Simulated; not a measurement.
# C2H7InO2S: single points with varied inputs

Aim: run C2H7InO2S under a spread of inputs, and see what each costs and gives.

Program: an electronic-structure code, Gaussian basis. Level of theory: the settings change from run to run. These are calculated values, not measurements.

## (1) The geometry

The geometry comes from an earlier relaxation with PBE0-D4 in a triple-zeta def2 set; it is a stationary point, not always the lowest conformer. In takes a core potential in def2 sets; no spin-orbit term is included.

SMILES `C[O][In]([SH])[O]C`, 13 atoms, charge 0, spin multiplicity 1.

Atoms are counted from 1 here; the program's logs count them from 0.

Bond lengths: C1–O2 1.409 Å, C1–H7 1.097 Å, C1–H8 1.095 Å, C1–H9 1.097 Å, O2–In3 1.966 Å, In3–S4 2.362 Å, In3–O5 1.982 Å, S4–H10 1.345 Å, O5–C6 1.402 Å, C6–H11 1.095 Å, C6–H12 1.099 Å, C6–H13 1.099 Å. Angles: O2–C1–H7 111.7°, O2–C1–H8 108.1°, O2–C1–H9 113.4°, H7–C1–H8 107.8°, H7–C1–H9 107.7°, H8–C1–H9 107.9°, C1–O2–In3 121.1°, O2–In3–S4 123.3°, O2–In3–O5 114.0°, S4–In3–O5 122.8°, In3–S4–H10 92.0°, In3–O5–C6 122.0°, O5–C6–H11 108.4°, O5–C6–H12 113.0°, O5–C6–H13 112.8°, H11–C6–H12 107.3°, H11–C6–H13 107.3°, H12–C6–H13 107.8°.

## (2) PBEsol/def2-mTZVPP

Set apart from the defaults: unrestricted orbitals.

Input file in.yaml:

```yaml
crystal:
  periodic: [false, false, false]
  atoms:
    - {symbol: C, position_ang: [0.789556, -1.975513, 1.803954]}
    - {symbol: O, position_ang: [1.243881, -1.835269, 0.477737]}
    - {symbol: In, position_ang: [0.622888, -0.355524, -0.658115]}
    - {symbol: S, position_ang: [1.424911, 0.021389, -2.847386]}
    - {symbol: O, position_ang: [-0.770793, 0.774712, 0.182716]}
    - {symbol: C, position_ang: [-1.353154, 1.859548, -0.488617]}
    - {symbol: H, position_ang: [1.340564, -1.323520, 2.493179]}
    - {symbol: H, position_ang: [0.959157, -3.011734, 2.114696]}
    - {symbol: H, position_ang: [-0.279078, -1.759259, 1.922531]}
    - {symbol: H, position_ang: [0.618681, 1.085513, -3.011331]}
    - {symbol: H, position_ang: [-2.123634, 2.293721, 0.157596]}
    - {symbol: H, position_ang: [-1.842037, 1.570004, -1.429701]}
    - {symbol: H, position_ang: [-0.630931, 2.655942, -0.717259]}
basis:
  gaussian: {orbitals: def2-mTZVPP}
magnetization: {spin_polarized: true, initial_magnetization: 0}
hamiltonian: {xc: {name: PBEsol}}
```

Run with:

```console
$ dft run in.yaml --threads 2 --pin off --events-out ev --progress --plain --max-ram 22528MiB --backend cpu
```

The log of the run:

```text
Functional definition: PBEsol
  name "PBEsol"
  cite "Perdew et al., Phys. Rev. Lett. 100, 136406 (2008) doi:10.1103/PhysRevLett.100.136406"
  cite "Perdew, Burke & Ernzerhof, Phys. Rev. Lett. 77, 3865 (1996) doi:10.1103/PhysRevLett.77.3865"
  parent pbesol
  exchange = pbesol_x
  correlation = pbesol_c
1688 factors; their error is unknown
mean field evaluation 1: about -22218.2265 eV, gradient 6.7e1 eV
mean field evaluation 2: about -22009.8398 eV, gradient 1.9e2 eV
mean field evaluation 4: about -22234.6536 eV, gradient 1.8e1 eV
mean field evaluation 8: about -22236.4862 eV, gradient 6.3e-1 eV
mean field evaluation 16: about -22236.4554 eV, gradient 4.0e-4 eV
mean field -22236.45536173 eV, -817.1746621326 hartree, gradient 1.7e-5 eV, S^2 0.000000; 0 other end points of the search recorded, 0 dependent functions left out
reference -22236.45542219 eV, -817.1746643548 hartree; 36, 36 occupied and 148, 148 virtual orbitals, 1688 factors
Total energy: -22236.45542219 eV, -817.1746643548 hartree
```

Run time: 5.5 s. Hardware: 2 threads of AMD EPYC 7R13, shared host.

⟨S²⟩ 0.000.

## (3) r2SCAN0/def2-mTZVPP

Set apart from the defaults: D3(BJ) with three-body dispersion, the search for lower states set to full.

in.yaml: that of step 2 with these lines changed.

```diff
@@ -18,3 +18,4 @@
   gaussian: {orbitals: def2-mTZVPP}
-magnetization: {spin_polarized: true, initial_magnetization: 0}
-hamiltonian: {xc: {name: PBEsol}}
+hamiltonian: {xc: {name: r2SCAN0}, dispersion: d3bjatm}
+scf: {lower_state_search: full}
+output: {forces: true}
```

Launched as before.

The log of the run:

```text
Functional definition: r2SCAN0
  name "r2SCAN0"
  cite "Bursch, Neugebauer, Ehlert & Grimme, J. Chem. Phys. 156, 134105 (2022) doi:10.1063/5.0086040"
  cite "Furness, Kaplan, Ning, Perdew & Sun, J. Phys. Chem. Lett. 11, 8208 (2020) doi:10.1021/acs.jpclett.0c02405"
  cite "Furness, Kaplan, Ning, Perdew & Sun, J. Phys. Chem. Lett. 11, 9248 (2020) doi:10.1021/acs.jpclett.0c03077"
  parent r2scan
  parameter a = 0.25
  parameter k0 = 0.174
  parameter k1 = 0.065
  parameter a1 = 4.9479
  exchange = (1 - a)*r2scan_x(k0 = k0, k1 = k1, a1 = a1) + a*exact_x
  correlation = r2scan_c
1797 factors; integrals over basis functions are off by at most 1.3e-3 eV
mean field evaluation 1: about -22279.4124 eV, gradient 7.6e1 eV
mean field evaluation 2: about -22279.6534 eV, gradient 7.6e1 eV
mean field evaluation 4: about -22289.9272 eV, gradient 1.9e1 eV
mean field evaluation 8: about -22290.7134 eV, gradient 1.9e0 eV
mean field evaluation 16: about -22290.7209 eV, gradient 1.0e-3 eV
mean field -22290.72089562 eV, -819.1688837207 hartree, gradient 5.0e-5 eV, S^2 0.000000; 0 other end points of the search recorded, 0 dependent functions left out
the calculation of the forces begins
reference -22290.72091017 eV, -819.1688842556 hartree; 36, 36 occupied and 148, 148 virtual orbitals, 1797 factors
Total energy: -22290.81619358 eV, -819.1723858561 hartree
Atom 0 at     0.789556    -1.975513     1.803954 Å, force    -0.034142    -0.020065     0.149518 eV/Å
Atom 1 at     1.243881    -1.835269     0.477737 Å, force     0.024168    -0.073084     0.061648 eV/Å
Atom 2 at     0.622888    -0.355524    -0.658115 Å, force    -0.010830     0.003199     0.027402 eV/Å
Atom 3 at     1.424911     0.021389    -2.847386 Å, force    -0.019720     0.053719    -0.048098 eV/Å
Atom 4 at    -0.770793     0.774712     0.182716 Å, force    -0.056325     0.066673    -0.012964 eV/Å
Atom 5 at    -1.353154     1.859548    -0.488617 Å, force    -0.076934     0.133386    -0.057894 eV/Å
Atom 6 at     1.340564    -1.323520     2.493179 Å, force    -0.061312    -0.077304    -0.104058 eV/Å
Atom 7 at     0.959157    -3.011734     2.114696 Å, force    -0.018775     0.134247    -0.050242 eV/Å
Atom 8 at    -0.279078    -1.759259     1.922531 Å, force     0.128500    -0.024254    -0.040293 eV/Å
Atom 9 at     0.618681     1.085513    -3.011331 Å, force     0.035818    -0.038052    -0.008778 eV/Å
Atom 10 at    -2.123634     2.293721     0.157596 Å, force     0.103326    -0.060867    -0.081794 eV/Å
Atom 11 at    -1.842037     1.570004    -1.429701 Å, force     0.061013     0.012054     0.123137 eV/Å
Atom 12 at    -0.630931     2.655942    -0.717259 Å, force    -0.074786    -0.109650     0.042415 eV/Å
Dipole moment:    -0.179954     0.286285    -0.064656 e Å
```

It took 11 s on 2 threads of AMD EPYC 7R13, shared host.

Largest force 0.165 eV/Å, dipole 1.65 D.

## (4) wB97X/def2-mTZVP

Set apart from the defaults: a grid of angular degree 47.

in.yaml: that of step 3 with these lines changed.

```diff
@@ -17,5 +17,4 @@
 basis:
-  gaussian: {orbitals: def2-mTZVPP}
-hamiltonian: {xc: {name: r2SCAN0}, dispersion: d3bjatm}
-scf: {lower_state_search: full}
+  gaussian: {orbitals: def2-mTZVP, final_grid: {core_spheres: 20, valence_spheres: 16, degree: 47}}
+hamiltonian: {xc: {name: wB97X}}
 output: {forces: true}
```

Launched as before.

The log of the run:

```text
Functional definition: wB97X
  name "wB97X"
  cite "Chai & Head-Gordon, J. Chem. Phys. 128, 084106 (2008) doi:10.1063/1.2834918"
  cite "Becke, J. Chem. Phys. 107, 8554 (1997) doi:10.1063/1.475007"
  parameter omega = 0.3/bohr
  parameter cx = 0.157706
  parameter cx1 = 0.726479
  parameter cx2 = 1.04760
  parameter cx3 = -5.70635
  parameter cx4 = 13.2794
  parameter css1 = -4.33879
  parameter css2 = 18.2308
  parameter css3 = -31.7430
  parameter css4 = 17.2901
  parameter cos1 = 2.37031
  parameter cos2 = -11.3995
  parameter cos3 = 6.58405
  parameter cos4 = -3.78132
  # The coefficients of nought are those of the uniform gas.
  exchange = spin_sum(e_x_unif_sr(omega)*poly(b97_u_x, 1 - cx, cx1, cx2, cx3, cx4)) + cx*exact_x_sr(omega)
      + exact_x_lr(omega)
  correlation = spin_sum(e_c_pw_same_spin*poly(b97_u_same, 1, css1, css2, css3, css4))
      + integral(e_c_pw_opposite_spin*poly(b97_u_opposite, 1, cos1, cos2, cos3, cos4))
1660 factors; integrals over basis functions are off by at most 1.0e-3 eV
468 factors; integrals over basis functions are off by at most 9.2e-6 eV
mean field evaluation 1: about -22284.5125 eV, gradient 7.0e1 eV
mean field evaluation 2: about -22278.3917 eV, gradient 9.5e1 eV
mean field evaluation 4: about -22293.7423 eV, gradient 2.8e0 eV
mean field evaluation 8: about -22293.8870 eV, gradient 3.1e-1 eV
mean field evaluation 16: about -22293.8873 eV, gradient 3.3e-4 eV
mean field -22293.88729682 eV, -819.2852468186 hartree, gradient 3.0e-5 eV, S^2 0.000000; 0 other end points of the search recorded, 0 dependent functions left out
the calculation of the forces begins
reference -22293.88724378 eV, -819.2852448695 hartree; 36, 36 occupied and 129, 129 virtual orbitals, 1660 factors
Total energy: -22293.88724378 eV, -819.2852448695 hartree
Atom 0 at     0.789556    -1.975513     1.803954 Å, force    -0.055772    -0.081254     0.290509 eV/Å
Atom 1 at     1.243881    -1.835269     0.477737 Å, force     0.122143    -0.096601    -0.123936 eV/Å
Atom 2 at     0.622888    -0.355524    -0.658115 Å, force     0.091521    -0.021939    -0.132306 eV/Å
Atom 3 at     1.424911     0.021389    -2.847386 Å, force     0.029572    -0.057745     0.040598 eV/Å
Atom 4 at    -0.770793     0.774712     0.182716 Å, force     0.001275    -0.093236     0.142208 eV/Å
Atom 5 at    -1.353154     1.859548    -0.488617 Å, force    -0.174538     0.256894    -0.078655 eV/Å
Atom 6 at     1.340564    -1.323520     2.493179 Å, force    -0.019808    -0.022528    -0.031998 eV/Å
Atom 7 at     0.959157    -3.011734     2.114696 Å, force    -0.011723     0.051979    -0.000605 eV/Å
Atom 8 at    -0.279078    -1.759259     1.922531 Å, force     0.026923     0.001645    -0.018992 eV/Å
Atom 9 at     0.618681     1.085513    -3.011331 Å, force    -0.046808     0.100945    -0.074327 eV/Å
Atom 10 at    -2.123634     2.293721     0.157596 Å, force     0.035901    -0.007795    -0.047980 eV/Å
Atom 11 at    -1.842037     1.570004    -1.429701 Å, force     0.014803    -0.001890     0.025826 eV/Å
Atom 12 at    -0.630931     2.655942    -0.717259 Å, force    -0.013490    -0.028475     0.009656 eV/Å
Dipole moment:    -0.206116     0.310738    -0.050786 e Å
```

It took 9.6 s on 2 threads of AMD EPYC 7R13, shared host.

Largest force 0.320 eV/Å, dipole 1.81 D.

## (5) B97M-V/def2-TZVP

in.yaml: that of step 4 with these lines changed.

```diff
@@ -17,4 +17,4 @@
 basis:
-  gaussian: {orbitals: def2-mTZVP, final_grid: {core_spheres: 20, valence_spheres: 16, degree: 47}}
-hamiltonian: {xc: {name: wB97X}}
+  gaussian: {orbitals: def2-TZVP}
+hamiltonian: {xc: {name: B97M-V}}
 output: {forces: true}
```

Launched as before.

The log of the run:

```text
Functional definition: B97M-V
  name "B97M-V"
  cite "Mardirossian & Head-Gordon, J. Chem. Phys. 142, 074111 (2015) doi:10.1063/1.4907719"
  cite "Becke, J. Chem. Phys. 107, 8554 (1997) doi:10.1063/1.475007"
  cite "Vydrov & Van Voorhis, J. Chem. Phys. 133, 244103 (2010) doi:10.1063/1.3521275"
  # Of w^i u^j: cxij and so on, Table III.
  parameter cx00 = 1.000
  parameter cx01 = 1.308
  parameter cx02 = 1.901
  parameter cx10 = 0.416
  parameter cx11 = 3.070
  parameter css00 = 1.000
  parameter css02 = -1.855
  parameter css10 = -5.668
  parameter css32 = -20.497
  parameter css42 = -20.364
  parameter cos00 = 1.000
  parameter cos01 = 1.573
  parameter cos03 = -6.298
  parameter cos10 = 2.535
  parameter cos32 = -6.427
  parameter b = 6.0
  parameter c = 0.01
  gx(w, u) = cx00 + cx01*u + cx02*u^2 + (cx10 + cx11*u)*w
  gss(w, u) = css00 + css02*u^2 + css10*w + (css32*w^3 + css42*w^4)*u^2
  gos(w, u) = cos00 + cos01*u + cos03*u^3 + cos10*w + cos32*w^3*u^2
  exchange = spin_sum(e_x_unif_s*gx(b97_w, b97_u_x))
  correlation = spin_sum(e_c_pw_mod_same_spin*gss(b97_w, b97_u_same))
      + integral(e_c_pw_mod_opposite_spin*gos(b97_w_opposite, b97_u_opposite)) + vv10(b, c)
1619 factors; their error is unknown
mean field evaluation 1: about -22275.3854 eV, gradient 8.7e1 eV
mean field evaluation 2: about -22127.4675 eV, gradient 2.4e2 eV
mean field evaluation 4: about -22290.2992 eV, gradient 2.1e1 eV
mean field evaluation 8: about -22291.4433 eV, gradient 3.8e-1 eV
mean field evaluation 16: about -22291.4153 eV, gradient 9.1e-3 eV
mean field -22291.41530748 eV, -819.1944028858 hartree, gradient 7.0e-5 eV, S^2 0.000000; 0 other end points of the search recorded, 0 dependent functions left out
the calculation of the forces begins
reference -22291.41539828 eV, -819.1944062228 hartree; 36, 36 occupied and 217, 217 virtual orbitals, 1619 factors
Total energy: -22291.41539828 eV, -819.1944062228 hartree
Atom 0 at     0.789556    -1.975513     1.803954 Å, force    -0.066241    -0.017861     0.188553 eV/Å
Atom 1 at     1.243881    -1.835269     0.477737 Å, force     0.088619    -0.154000     0.057214 eV/Å
Atom 2 at     0.622888    -0.355524    -0.658115 Å, force     0.002968     0.026007    -0.019853 eV/Å
Atom 3 at     1.424911     0.021389    -2.847386 Å, force     0.039217     0.077802    -0.209811 eV/Å
Atom 4 at    -0.770793     0.774712     0.182716 Å, force    -0.129551     0.063228     0.141595 eV/Å
Atom 5 at    -1.353154     1.859548    -0.488617 Å, force    -0.081976     0.140561    -0.070067 eV/Å
Atom 6 at     1.340564    -1.323520     2.493179 Å, force    -0.090348    -0.103816    -0.092936 eV/Å
Atom 7 at     0.959157    -3.011734     2.114696 Å, force    -0.031821     0.171573    -0.047864 eV/Å
Atom 8 at    -0.279078    -1.759259     1.922531 Å, force     0.157082    -0.034013    -0.002329 eV/Å
Atom 9 at     0.618681     1.085513    -3.011331 Å, force     0.032500    -0.056403     0.026367 eV/Å
Atom 10 at    -2.123634     2.293721     0.157596 Å, force     0.124874    -0.066014    -0.112224 eV/Å
Atom 11 at    -1.842037     1.570004    -1.429701 Å, force     0.065253     0.055812     0.121465 eV/Å
Atom 12 at    -0.630931     2.655942    -0.717259 Å, force    -0.110574    -0.102876     0.019891 eV/Å
Dipole moment:    -0.163069     0.251719    -0.047066 e Å
```

It took 19 s on 2 threads of AMD EPYC 7R13, shared host.

Largest force 0.227 eV/Å, dipole 1.46 D.

[end of part 1 of 2]
